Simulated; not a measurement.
# SrCa: from a guess to a relaxed structure, part 3 of 4

Where does this trial cell of SrCa go when cell and atoms are let free?

DFT PBE, scalar-relativistic, plane waves, PAW. Earlier steps stand in the parts before.

## (4) Full relaxation

The end of the coarse run is the new start.

File input.yaml:

```yaml
crystal:
  lattice:
    - [3.875110432, 0.0, 0.0]
    - [0.0, 3.9955782829, 0.0]
    - [0.0, 0.0, 28.5669938]
  atoms:
    - { symbol: Sr, position: [0.0, 0.5, 0.3534741751] }
    - { symbol: Ca, position: [0.0, 0.0, 0.2416181934] }
  periodic: [true, true, false]
basis:
  ecutwfc: 420
kpoints:
  mp_grid: { grid: [14, 14, 1] }
hamiltonian:
  xc: pbe
scf:
  occupations: { method: gaussian, width: 0.1 }
output:
  forces: true
  stress: true
  eigenvalues: true
  write_density: true
  write_potential: true
  elf: true
  volumetric_format: npy
relax:
  adjacent_minimum: "off"
  f_tol: 0.01
  max_steps: 80
  cell: { stress_2d_tol: 0.02 }
```

The run is started by

```bash
$ dft run input.yaml --threads 1 --pin off --max-ram 2560MiB --backend cpu --events-out ev --progress --plain --runs-dir out
```

The program printed:

```text
Warning: crystal.periodic: the lattice vector that does not repeat stood 0.000° off the slab's normal, 28.567 Å along it as the deck builds it. The run solves the slab on a vector along the normal, 30.191 Å long, with every atom where it was (on the deck's vector they left 25.37 Å outside them, and the widest stretch free of ions among them is 3.20 Å). A fractional position that the run reports is one of the run's cell, which starts as this one, and not of the deck's: it goes into a deck with that cell's vectors. The slab on that cell runs as it stands in a deck that lists each atom with its symbol and moment, types crystal.periodic and leaves out crystal.checkpoint, crystal.saddle_side, crystal.structure_sha256, crystal.space_group, crystal.setting, crystal.reduce_to_primitive, crystal.supercell, crystal.defects and each atom's wyckoff. Where those keys changed the vectors of the plane, lay the indices of each lattice_plane and lattice_line anew on these rows. Along the normal they count this vector already. An outside_sphere can name other atoms there (type this run's as sites). In the order of the run's atom list the slab is: crystal.lattice: [[3.875110432, 0.0, 0.0], [0.0, 3.9955782829, 0.0], [0.0, 0.0, 30.19077827143363]]; position: [0.0, 0.49999999999999994, 0.3344628772984035]; position: [0.0, 0.0, 0.2286229712519842];
Warning: RAYON_NUM_THREADS=1 ignored (pool sized by the plan → 1); use --threads N
crystal.periodic: the lattice vector that does not repeat stood 0.000° off the slab's normal, 28.567 Å along it as the deck builds it. The run solves the slab on a vector along the normal, 30.191 Å long, with every atom where it was (on the deck's vector they left 25.37 Å outside them, and the widest stretch free of ions among them is 3.20 Å). A fractional position that the run reports is one of the run's cell, which starts as this one, and not of the deck's: it goes into a deck with that cell's vectors. The slab on that cell runs as it stands in a deck that lists each atom with its symbol and moment, types crystal.periodic and leaves out crystal.checkpoint, crystal.saddle_side, crystal.structure_sha256, crystal.space_group, crystal.setting, crystal.reduce_to_primitive, crystal.supercell, crystal.defects and each atom's wyckoff. Where those keys changed the vectors of the plane, lay the indices of each lattice_plane and lattice_line anew on these rows. Along the normal they count this vector already. An outside_sphere can name other atoms there (type this run's as sites). In the order of the run's atom list the slab is: crystal.lattice: [[3.875110432, 0.0, 0.0], [0.0, 3.9955782829, 0.0], [0.0, 0.0, 30.19077827143363]]; position: [0.0, 0.49999999999999994, 0.3344628772984035]; position: [0.0, 0.0, 0.2286229712519842];
Engine: dft, aarch64-unknown-linux-gnu
Pseudopotentials: kind: paw
Pseudopotential: Sr, paw, valence charge 10, recommended cutoff 420 eV (normal), Sr.paw
Pseudopotential: Ca, paw, valence charge 10, recommended cutoff 420 eV (normal), Ca.paw
Functional definition: PBE
  parameter kappa = 0.804
  parameter beta = 0.06672455060314922
  exchange = pbe_x(kappa = kappa, mu = beta*pi^2/3)
  correlation = pbe_c(beta = beta)
Crystal: 2 atoms, lattice volume = 467.453 Å³
Basis set: ecut = 420 eV, 9197 PW (Γ), exchange–correlation on 54×54×432 points (8 copies of the dense FFT grid, shifted against one another)
Bands: 14, of which v1, the nominal top of the filled ones, is band 10 counted from 1 (9 counted from 0)
Symmetry: 4 space group operations
Space group: Pmm2 (ITA 25), of the structure as read, at distance tolerance 7.8e-5 Å
k-points: 64 of 196
Non-local potential: Sr, projectors of the file, l = 0: 3, l = 1: 2, l = 2: 2
Non-local potential: Ca, projectors of the file, l = 0: 3, l = 1: 2, l = 2: 2
PAW form: soft (Blöchl's): semilocal exchange-correlation on the pseudo side does not see the compensation charge
PAW one-centre angular grid: Sr, 110 points (default); XC on 64 Gauss nodes
PAW one-centre angular grid: Ca, 110 points (default); XC on 64 Gauss nodes
Initial density: superposition of atomic densities (neutral atoms: chi_scale 0, normalization atom), corrected by the library's trained network
Initial wavefunctions: pseudopotential atomic-orbital guess
Functional: x = pbe(κ = 0.804, μ = 0.2195149727645171), c = pbe(β = 0.06672455060314922)
SCF iter   1: F=—  HF=-5359.874664 eV  |F-HF|=—  |Δ(HF+E_count)|=         —  Δρ=1.04e-3  dr2=4.92e-2  ethr=1.77e-3  ⟨swp⟩=16.6  Hψ=11364  notcnv=0
preconditioner: auto → LDOS  [metal: Δε(μ)=0.020 eV  Ē_g=1.991 eV  σ=0.100 eV  W_gap=0.11  n_scr=20 (ndim 8)  ℏωp=3.4 eV  f_vac=0.691  D(μ)=3.40/eV (n_scr^D=10)  β→1.0]
SCF iter   2: F=—  HF=-5359.874908 eV  |F-HF|=—  |Δ(HF+E_count)|=   2.44e-4  Δρ=4.00e-4  dr2=4.76e-3  ethr=2.46e-4  ⟨swp⟩=1.5  Hψ=1460  notcnv=0
SCF iter   3: F=—  HF=-5359.874791 eV  |F-HF|=—  |Δ(HF+E_count)|=   1.17e-4  Δρ=2.40e-4  dr2=1.26e-3  ethr=2.38e-5  ⟨swp⟩=2.3  Hψ=1435  notcnv=0
SCF iter   4: F=—  HF=-5359.874751 eV  |F-HF|=—  |Δ(HF+E_count)|=   3.97e-5  Δρ=1.54e-4  dr2=1.73e-4  ethr=6.29e-6  ⟨swp⟩=2.1  Hψ=1422  notcnv=0
SCF iter   5: F=—  HF=-5359.874708 eV  |F-HF|=—  |Δ(HF+E_count)|=   4.31e-5  Δρ=2.14e-5  dr2=5.14e-6  ethr=8.65e-7  ⟨swp⟩=2.2  Hψ=1449  notcnv=0
SCF iter   6: F=—  HF=-5359.874725 eV  |F-HF|=—  |Δ(HF+E_count)|=   1.73e-5  Δρ=8.29e-6  dr2=9.05e-7  ethr=2.57e-8  ⟨swp⟩=3.9  Hψ=1760  notcnv=0
SCF iter   7: F=—  HF=-5359.874725 eV  |F-HF|=—  |Δ(HF+E_count)|=   6.31e-8  Δρ=2.44e-6  dr2=1.18e-7  ethr=4.53e-9  ⟨swp⟩=3.0  Hψ=1521  notcnv=0
SCF iter   8: F=-5359.874725 eV  HF=-5359.874725 eV  |F-HF|=6.07e-9  |Δ(HF+E_count)|=   2.69e-8  Δρ=1.03e-6  dr2=1.25e-8  ethr=5.00e-10  ⟨swp⟩=18.6  Hψ=9513  notcnv=0
SCF 1 converged in 8 iterations: F = -5359.874725 eV  dr2 = 1.25e-8
relax step   1: F+E_penalty+E_count = -5359.87472514 eV  Δ(F+E_penalty+E_count) = +0.000e0 eV  max|allowed force component| = 8.365e-2 eV/Å  Δτ_max = 0.0000 Å  P = -0.278 N/m  Ω = 467.453 Å³  fix = [c, alpha, beta]  reactions: c +0.000 N/m  (8 SCF iters, dr2 threshold 1.00e-7 eV, accepted)
Crystal: 2 atoms, lattice volume = 464.446 Å³
Basis set: ecut = 420 eV, 9149 PW (Γ), exchange–correlation on 54×54×432 points (8 copies of the dense FFT grid, shifted against one another)
Initial density: handed on by an earlier stage of this run
Initial wavefunctions: those handed on with the density
iter 1 solved again at ethr=1.76e-5 eV; its pass at ethr=3.10e-3 eV (dr2=3.51e-3 eV) is discarded
SCF iter   1: F=—  HF=-5359.879633 eV  |F-HF|=—  |Δ(HF+E_count)|=         —  Δρ=3.30e-4  dr2=3.63e-3  ethr=1.76e-5  ⟨swp⟩=4.2  Hψ=9785  notcnv=0
preconditioner: auto → LDOS  [metal: Δε(μ)=0.014 eV  Ē_g=1.991 eV  σ=0.100 eV  W_gap=0.08  n_scr=20 (ndim 8)  ℏωp=3.4 eV  f_vac=0.694  D(μ)=3.72/eV (n_scr^D=10)  β→1.0]
SCF iter   2: F=—  HF=-5359.879212 eV  |F-HF|=—  |Δ(HF+E_count)|=   4.21e-4  Δρ=1.95e-4  dr2=7.47e-4  ethr=1.76e-5  ⟨swp⟩=3.0  Hψ=1505  notcnv=0
SCF iter   3: F=—  HF=-5359.879134 eV  |F-HF|=—  |Δ(HF+E_count)|=   7.82e-5  Δρ=5.97e-5  dr2=3.78e-5  ethr=3.74e-6  ⟨swp⟩=2.2  Hψ=1433  notcnv=0
SCF iter   4: F=—  HF=-5359.879151 eV  |F-HF|=—  |Δ(HF+E_count)|=   1.73e-5  Δρ=1.44e-5  dr2=4.32e-6  ethr=1.89e-7  ⟨swp⟩=2.5  Hψ=1468  notcnv=0
SCF iter   5: F=—  HF=-5359.879152 eV  |F-HF|=—  |Δ(HF+E_count)|=   8.71e-7  Δρ=8.71e-6  dr2=7.33e-7  ethr=2.16e-8  ⟨swp⟩=3.0  Hψ=1540  notcnv=0
SCF iter   6: F=-5359.879152 eV  HF=-5359.879152 eV  |F-HF|=2.65e-8  |Δ(HF+E_count)|=   9.76e-8  Δρ=1.60e-6  dr2=5.14e-8  ethr=1.00e-9  ⟨swp⟩=18.4  Hψ=9754  notcnv=0
SCF 2 converged in 6 iterations: F = -5359.879152 eV  dr2 = 5.14e-8
relax step   2: F+E_penalty+E_count = -5359.87915222 eV  Δ(F+E_penalty+E_count) = -4.427e-3 eV  max|allowed force component| = 3.422e-2 eV/Å  Δτ_max = 0.0211 Å  P = -0.237 N/m  Ω = 464.446 Å³  energy of the carried Pulay correction = +1.572e-5 eV  fix = [c, alpha, beta]  reactions: c +0.000 N/m  (6 SCF iters, dr2 threshold 2.00e-7 eV, accepted)
Crystal: 2 atoms, lattice volume = 456.927 Å³
Basis set: ecut = 420 eV, 9005 PW (Γ), exchange–correlation on 54×54×432 points (8 copies of the dense FFT grid, shifted against one another)
iter 1 solved again at ethr=1.84e-5 eV; its pass at ethr=3.10e-3 eV (dr2=3.67e-3 eV) is discarded
SCF iter   1: F=—  HF=-5359.883055 eV  |F-HF|=—  |Δ(HF+E_count)|=         —  Δρ=3.78e-4  dr2=3.25e-3  ethr=1.84e-5  ⟨swp⟩=4.0  Hψ=10126  notcnv=0
preconditioner: auto → LDOS  [metal: Δε(μ)=0.012 eV  Ē_g=1.990 eV  σ=0.100 eV  W_gap=0.07  n_scr=20 (ndim 8)  ℏωp=3.5 eV  f_vac=0.694  D(μ)=3.92/eV (n_scr^D=10)  β→1.0]
SCF iter   2: F=—  HF=-5359.882690 eV  |F-HF|=—  |Δ(HF+E_count)|=   3.65e-4  Δρ=2.03e-4  dr2=9.30e-4  ethr=1.62e-5  ⟨swp⟩=3.0  Hψ=1500  notcnv=0
SCF iter   3: F=—  HF=-5359.882607 eV  |F-HF|=—  |Δ(HF+E_count)|=   8.30e-5  Δρ=7.42e-5  dr2=5.89e-5  ethr=4.65e-6  ⟨swp⟩=2.1  Hψ=1423  notcnv=0
SCF iter   4: F=—  HF=-5359.882627 eV  |F-HF|=—  |Δ(HF+E_count)|=   2.00e-5  Δρ=2.99e-5  dr2=1.46e-5  ethr=2.94e-7  ⟨swp⟩=2.5  Hψ=1463  notcnv=0
SCF iter   5: F=—  HF=-5359.882626 eV  |F-HF|=—  |Δ(HF+E_count)|=   8.66e-7  Δρ=9.49e-6  dr2=1.54e-6  ethr=7.31e-8  ⟨swp⟩=2.4  Hψ=1414  notcnv=0
SCF iter   6: F=—  HF=-5359.882626 eV  |F-HF|=—  |Δ(HF+E_count)|=   1.67e-7  Δρ=2.58e-6  dr2=1.70e-7  ethr=7.70e-9  ⟨swp⟩=2.0  Hψ=1205  notcnv=0
SCF iter   7: F=-5359.882626 eV  HF=-5359.882626 eV  |F-HF|=1.59e-8  |Δ(HF+E_count)|=   7.14e-8  Δρ=9.94e-7  dr2=1.31e-8  ethr=8.22e-10  ⟨swp⟩=17.4  Hψ=9251  notcnv=0
SCF 3 converged in 7 iterations: F = -5359.882626 eV  dr2 = 1.31e-8
relax step   3: F+E_penalty+E_count = -5359.88262610 eV  Δ(F+E_penalty+E_count) = -3.474e-3 eV  max|allowed force component| = 1.135e-2 eV/Å  Δτ_max = 0.0220 Å  P = -0.112 N/m  Ω = 456.927 Å³  energy of the carried Pulay correction = +5.547e-5 eV  fix = [c, alpha, beta]  reactions: c +0.000 N/m  (7 SCF iters, dr2 threshold 1.64e-7 eV, accepted)
Crystal: 2 atoms, lattice volume = 452.598 Å³
Basis set: ecut = 420 eV, 8913 PW (Γ), exchange–correlation on 54×54×432 points (8 copies of the dense FFT grid, shifted against one another)
iter 1 solved again at ethr=4.72e-6 eV; its pass at ethr=3.10e-3 eV (dr2=9.43e-4 eV) is discarded
SCF iter   1: F=—  HF=-5359.883425 eV  |F-HF|=—  |Δ(HF+E_count)|=         —  Δρ=1.51e-4  dr2=1.04e-3  ethr=4.72e-6  ⟨swp⟩=3.2  Hψ=9457  notcnv=0
preconditioner: auto → LDOS  [metal: Δε(μ)=0.027 eV  Ē_g=1.997 eV  σ=0.100 eV  W_gap=0.15  n_scr=20 (ndim 8)  ℏωp=3.5 eV  f_vac=0.694  D(μ)=3.84/eV (n_scr^D=10)  β→1.0]
SCF iter   2: F=—  HF=-5359.883284 eV  |F-HF|=—  |Δ(HF+E_count)|=   1.41e-4  Δρ=6.04e-5  dr2=4.62e-5  ethr=4.72e-6  ⟨swp⟩=2.0  Hψ=1038  notcnv=0
SCF iter   3: F=—  HF=-5359.883279 eV  |F-HF|=—  |Δ(HF+E_count)|=   4.82e-6  Δρ=3.40e-5  dr2=2.48e-5  ethr=2.31e-7  ⟨swp⟩=2.6  Hψ=1499  notcnv=0
SCF iter   4: F=—  HF=-5359.883281 eV  |F-HF|=—  |Δ(HF+E_count)|=   1.95e-6  Δρ=1.06e-5  dr2=3.28e-6  ethr=1.24e-7  ⟨swp⟩=2.6  Hψ=1405  notcnv=0
SCF iter   5: F=—  HF=-5359.883318 eV  |F-HF|=—  |Δ(HF+E_count)|=   3.75e-5  Δρ=3.48e-6  dr2=3.21e-7  ethr=1.64e-8  ⟨swp⟩=2.2  Hψ=1186  notcnv=0
SCF iter   6: F=—  HF=-5359.883318 eV  |F-HF|=—  |Δ(HF+E_count)|=   1.95e-8  Δρ=1.06e-6  dr2=2.46e-8  ethr=1.61e-9  ⟨swp⟩=2.5  Hψ=1270  notcnv=0
SCF iter   7: F=-5359.883318 eV  HF=-5359.883318 eV  |F-HF|=8.93e-10  |Δ(HF+E_count)|=   7.16e-9  Δρ=4.72e-7  dr2=1.93e-9  ethr=9.72e-11  ⟨swp⟩=16.1  Hψ=8808  notcnv=0
SCF 4 converged in 7 iterations: F = -5359.883318 eV  dr2 = 1.93e-9
relax step   4: F+E_penalty+E_count = -5359.88331847 eV  Δ(F+E_penalty+E_count) = -6.924e-4 eV  max|allowed force component| = 4.571e-4 eV/Å  Δτ_max = 0.0047 Å  P = -0.026 N/m  Ω = 452.598 Å³  energy of the carried Pulay correction = +7.866e-5 eV  fix = [c, alpha, beta]  reactions: c +0.000 N/m  (7 SCF iters, dr2 threshold 1.94e-8 eV, accepted)
Crystal: 2 atoms, lattice volume = 451.611 Å³
Basis set: ecut = 420 eV, 8889 PW (Γ), exchange–correlation on 54×54×432 points (8 copies of the dense FFT grid, shifted against one another)
iter 1 solved again at ethr=7.83e-8 eV; its pass at ethr=3.10e-3 eV (dr2=1.57e-5 eV) is discarded
SCF iter   1: F=—  HF=-5359.883329 eV  |F-HF|=—  |Δ(HF+E_count)|=         —  Δρ=2.78e-5  dr2=1.31e-5  ethr=7.83e-8  ⟨swp⟩=4.4  Hψ=10134  notcnv=0
preconditioner: auto → LDOS  [metal: Δε(μ)=0.004 eV  Ē_g=2.004 eV  σ=0.100 eV  W_gap=0.02  n_scr=20 (ndim 8)  ℏωp=3.5 eV  f_vac=0.694  D(μ)=3.93/eV (n_scr^D=12)  β→1.0]
SCF iter   2: F=—  HF=-5359.883318 eV  |F-HF|=—  |Δ(HF+E_count)|=   1.10e-5  Δρ=7.98e-6  dr2=1.61e-6  ethr=6.55e-8  ⟨swp⟩=1.7  Hψ=961  notcnv=0
SCF iter   3: F=—  HF=-5359.883358 eV  |F-HF|=—  |Δ(HF+E_count)|=   3.98e-5  Δρ=3.64e-6  dr2=1.59e-7  ethr=8.03e-9  ⟨swp⟩=2.2  Hψ=1108  notcnv=0
SCF iter   4: F=—  HF=-5359.883358 eV  |F-HF|=—  |Δ(HF+E_count)|=   2.39e-8  Δρ=1.60e-6  dr2=5.49e-8  ethr=7.96e-10  ⟨swp⟩=2.3  Hψ=1439  notcnv=0
SCF iter   5: F=—  HF=-5359.883358 eV  |F-HF|=—  |Δ(HF+E_count)|=   9.24e-9  Δρ=7.20e-7  dr2=5.20e-9  ethr=2.75e-10  ⟨swp⟩=2.0  Hψ=1435  notcnv=0
SCF iter   6: F=-5359.883358 eV  HF=-5359.883358 eV  |F-HF|=3.32e-10  |Δ(HF+E_count)|=   2.68e-9  Δρ=2.11e-7  dr2=4.10e-10  ethr=6.71e-12  ⟨swp⟩=12.3  Hψ=7131  notcnv=0
SCF 5 converged in 6 iterations: F = -5359.883358 eV  dr2 = 4.10e-10
relax step   5: F+E_penalty+E_count = -5359.88335819 eV  Δ(F+E_penalty+E_count) = -3.971e-5 eV  max|allowed force component| = 4.065e-6 eV/Å  Δτ_max = 0.0004 Å  P = -0.007 N/m  Ω = 451.611 Å³  energy of the carried Pulay correction = +8.397e-5 eV  fix = [c, alpha, beta]  reactions: c +0.000 N/m  (6 SCF iters, dr2 threshold 1.34e-9 eV, accepted)
Initial wavefunctions: pseudopotential atomic-orbital guess (no wavefunctions were taken with the density)
iter 1 solved again at ethr=8.30e-6 eV; its pass at ethr=3.10e-3 eV (dr2=1.66e-3 eV) is discarded
SCF iter   1: F=—  HF=-5359.883240 eV  |F-HF|=—  |Δ(HF+E_count)|=         —  Δρ=1.26e-5  dr2=1.69e-7  ethr=8.30e-6  ⟨swp⟩=3.8  Hψ=13638  notcnv=0
eigensolver tolerance schedule: the retry pair's looser diagonalisation over-reported the residual by 9796.33 of it (diagonalisation noise at an unbounded share of the residual, at the tolerance the schedule requests for it); recorded, not acted on — ethr = c·dr2/N_el stays at c = 1.0e-1
preconditioner: auto → LDOS  [metal: Δε(μ)=0.004 eV  Ē_g=2.004 eV  σ=0.100 eV  W_gap=0.02  n_scr=20 (ndim 8)  ℏωp=3.5 eV  f_vac=0.694  D(μ)=3.94/eV (n_scr^D=12)  β→1.0]
SCF iter   2: F=—  HF=-5359.883278 eV  |F-HF|=—  |Δ(HF+E_count)|=   3.79e-5  Δρ=6.76e-6  dr2=1.98e-7  ethr=8.47e-10  ⟨swp⟩=6.0  Hψ=3467  notcnv=0
SCF iter   3: F=—  HF=-5359.883278 eV  |F-HF|=—  |Δ(HF+E_count)|=   4.81e-8  Δρ=2.10e-6  dr2=8.55e-9  ethr=8.47e-10  ⟨swp⟩=2.2  Hψ=1248  notcnv=0
SCF iter   4: F=—  HF=-5359.883278 eV  |F-HF|=—  |Δ(HF+E_count)|=   1.44e-9  Δρ=4.31e-7  dr2=1.79e-9  ethr=4.28e-11  ⟨swp⟩=2.7  Hψ=1750  notcnv=0
SCF iter   5: F=—  HF=-5359.883278 eV  |F-HF|=—  |Δ(HF+E_count)|=  9.19e-10  Δρ=8.09e-8  dr2=1.35e-10  ethr=8.95e-12  ⟨swp⟩=2.9  Hψ=1607  notcnv=0
SCF iter   6: F=—  HF=-5359.883278 eV  |F-HF|=—  |Δ(HF+E_count)|=  1.51e-10  Δρ=3.73e-8  dr2=1.80e-11  ethr=1.00e-12  ⟨swp⟩=2.0  Hψ=1090  notcnv=0
SCF iter   7: F=—  HF=-5359.883278 eV  |F-HF|=—  |Δ(HF+E_count)|=  3.09e-11  Δρ=9.15e-9  dr2=2.03e-12  ethr=1.00e-12  ⟨swp⟩=1.0  Hψ=898  notcnv=0
SCF iter   8: F=-5359.883278 eV  HF=-5359.883278 eV  |F-HF|=8.19e-12  |Δ(HF+E_count)|=  1.00e-11  Δρ=7.45e-9  dr2=4.08e-13  ethr=1.00e-12  ⟨swp⟩=11.4  Hψ=6109  notcnv=0
SCF 6 converged in 8 iterations: F = -5359.883278 eV  dr2 = 4.08e-13
relax step   6: F+E_penalty+E_count = -5359.88327768 eV  Δ(F+E_penalty+E_count) = +8.051e-5 eV  max|allowed force component| = 1.746e-6 eV/Å  Δτ_max = 0.0000 Å  P = -0.007 N/m  Ω = 451.611 Å³  fix = [c, alpha, beta]  reactions: c +0.000 N/m  stress off target by 7.62e-3 N/m on what of the cell is left free  SCF on the basis re-selected at this cell (its energy is not comparable with the rows above)  (8 SCF iters)
basis re-selected at this cell: Δ(F+E_penalty+E_count) = +8.051e-5 eV, ΔP = -0.000 N/m vs the last step (what re-selecting the basis moved, of the pressure what is left beyond the Pulay correction that the steps carried, after the strain that the cell walked since its last selection, with what the two solves' SCF thresholds leave and, on support functions, any second-order correction that the steps lacked; it is no measure of the basis error at this ecutwfc). This SCF's stress stands 7.62e-3 N/m from its target on what of the cell is left free (relax.cell.stress_2d_tol is 2.00e-2 N/m) and its largest allowed force component is 1.75e-6 eV/Å (relax.f_tol is 1.00e-2 eV/Å): within both
SCF converged after 8 iterations
Free energy (F): -5359.883278 eV
Harris-Foulkes:  -5359.883278 eV  (|F-HF|=8.19e-12)
Internal energy: -5359.863579 eV  (E = F + TS)
E sigma→0 (E₀):  -5359.873428 eV
Entropy (-TS):   -0.019699 eV (-9.849 meV/atom)
Fermi energy:    -2.650345 eV
--- Per-component energies (eV) ---
  E_band       = -472.842387
  E_kinetic    = 515.720897
  E_local      = -15138.654876  (includes V_loc(G=0)·N_el)
  E_nonlocal   = 266.683797
  E_hartree    = 7157.868050
  E_xc         = -306.043937
  E_vxc        = -327.198987  (∫ρ·V_xc dr)
  E_paw        = -3552.928567  (= ΣΔE_a)
  E_vpaw       = -105.129300  (= ΣTr[D̂ρ^β])
  E_aug_tail   = -0.000007  (compensation charges beyond the density's cutoff)
  E_ewald      = 5697.491063
  E_smearing   = -0.019699  (= −TS)
  E_closure    = 0.000000  (closes the sum)
  Σ components = -5359.883278   (vs F -5359.883278, Δ=0.00e0)
--- Forces (eV/Å), atoms counted from 1 ---
  atom   1  Sr     0.00000000     0.00000000     0.00000175
  atom   2  Ca    -0.00000000     0.00000000    -0.00000175
  max |Σ_I F_I| component: 1.18e-9 eV/Å
--- 2D stress c σ (N/m, compression-positive) ---
       -0.006729      -0.000000      -0.000000
       -0.000000      -0.007617      -0.000000
        0.000000       0.000000       0.000000
  P = ½ c Tr σ = -0.0072 N/m
--- Band table (eV; the first three rows and the last of 64) ---
  k-point 0: bands = ["-45.4378", "-39.5376", "-26.4837", "-26.3408", "-26.3286", "-21.5917", "-21.3810", "-21.3586", "-5.9801", "-4.7034", "-2.6062", "-2.1695", "-1.9426", "-1.6824"]
  k-point 1: bands = ["-45.4376", "-39.5369", "-26.4834", "-26.3440", "-26.3283", "-21.5905", "-21.3925", "-21.3577", "-5.9198", "-4.6422", "-2.5888", "-2.1532", "-1.9196", "-1.6741"]
  k-point 2: bands = ["-45.4371", "-39.5351", "-26.4825", "-26.3529", "-26.3277", "-21.5871", "-21.4243", "-21.3552", "-5.7428", "-4.4632", "-2.5421", "-2.1260", "-1.8565", "-1.6549"]
  k-point 63: bands = ["-45.4276", "-39.5033", "-26.4685", "-26.4145", "-26.3944", "-21.6433", "-21.5652", "-21.5343", "-3.0219", "-2.6807", "-1.9544", "-1.8360", "-1.1894", "-0.9858"]
--- Relaxed structure (5 steps of the walk, 5 accepted, 1 SCFs on fresh bases) ---
  F+E_penalty+E_count = -5359.88327768 eV   max|allowed force component| = 1.746e-6 eV/Å   (the final SCF, on the basis selected at the relaxed cell)
  cell:  # Å, volume = 451.6107 Å³
    - [3.7940037215955575, 0.0, 0.0]
    - [0.0, 3.9426853433341362, 0.0]
    - [0.0, 0.0, 30.19077827143363]
  atoms:
    - { symbol: Sr, position: [0.0, 0.49999999999999994, 0.335747665591413] }
    - { symbol: Ca, position: [0.0, 0.0, 0.22733818295897482] }
```

It took 10 min on 1 thread of Arm Neoverse N1, shared host; peak memory 0.79 GiB.

The steps of the relaxation:

| step | energy from step 1 (eV/cell) | largest force component (eV/Å) | area (Å²) |
| --- | --- | --- | --- |
| 1 | 0.0000 | 0.0836 | 15.483 |
| 2 | -0.0044 | 0.0342 | 15.384 |
| 3 | -0.0079 | 0.0114 | 15.135 |
| 4 | -0.0086 | 0.0005 | 14.991 |
| 5 | -0.0086 | 0.0000 | 14.959 |
| 6 | -0.0086 | 0.0000 | 14.959 |

Step 1 is the start. The plane-wave basis is chosen anew at step 6, where the geometry repeats and the energy can jump. The program itself set the box along c to 30.2 Å, to cut off the images.

```csv
,before,after
a (Å),3.875,3.794
b (Å),3.996,3.943
γ (°),90.0,90.0
area (Å²/atom),7.74,7.48
thickness between outermost nuclei (Å),3.20,3.27
shortest distance (Å),3.769,3.794
layer group,pmm2 (No. 23),pmm2 (No. 23)
```

Density in a lattice plane of the grid's cell (edges 3.94 and 30.19 Å, at 0.000 of the third edge), which holds Sr and Ca.

Ten even steps from ' ' (0.00 e/Å³) to '@' (2.65 e/Å³):
```
            
            
            
            
            
            
            
            
            
            
            
            
    ++@@++  
      ..    
##..      ..
--..      ..
            
            
            
            
```
Columns run along the first of these edges and rows up along the second, over one cell in 6 and 20 even steps from the bottom left corner. Atoms in the plane (fractional): Sr at (0.50, 0.34), Ca at (0.00, 0.23).

ELF in the same plane.

Ten even steps from ' ' (0.00) to '@' (0.85):
```
            
            
            
            
            
            
            
            
            
            
            
--::      ::
--..@@##@@..
++..::**::..
@@++..**..++
@@==..**..==
::::::::::::
            
            
            
```
Columns run along the first of these edges and rows up along the second, over one cell in 6 and 20 even steps from the bottom left corner. Atoms in the plane (fractional): Sr at (0.50, 0.34), Ca at (0.00, 0.23).

Both are smooth fields of the valence electrons: close to the nuclei they are not physical.

The highest ELF values outside the cores: 0.77 between the atoms, 2.7 Å from Sr; 0.72 outside the outer layer, 2.3 Å from Ca.

(Part 3 of 4 ends here.)
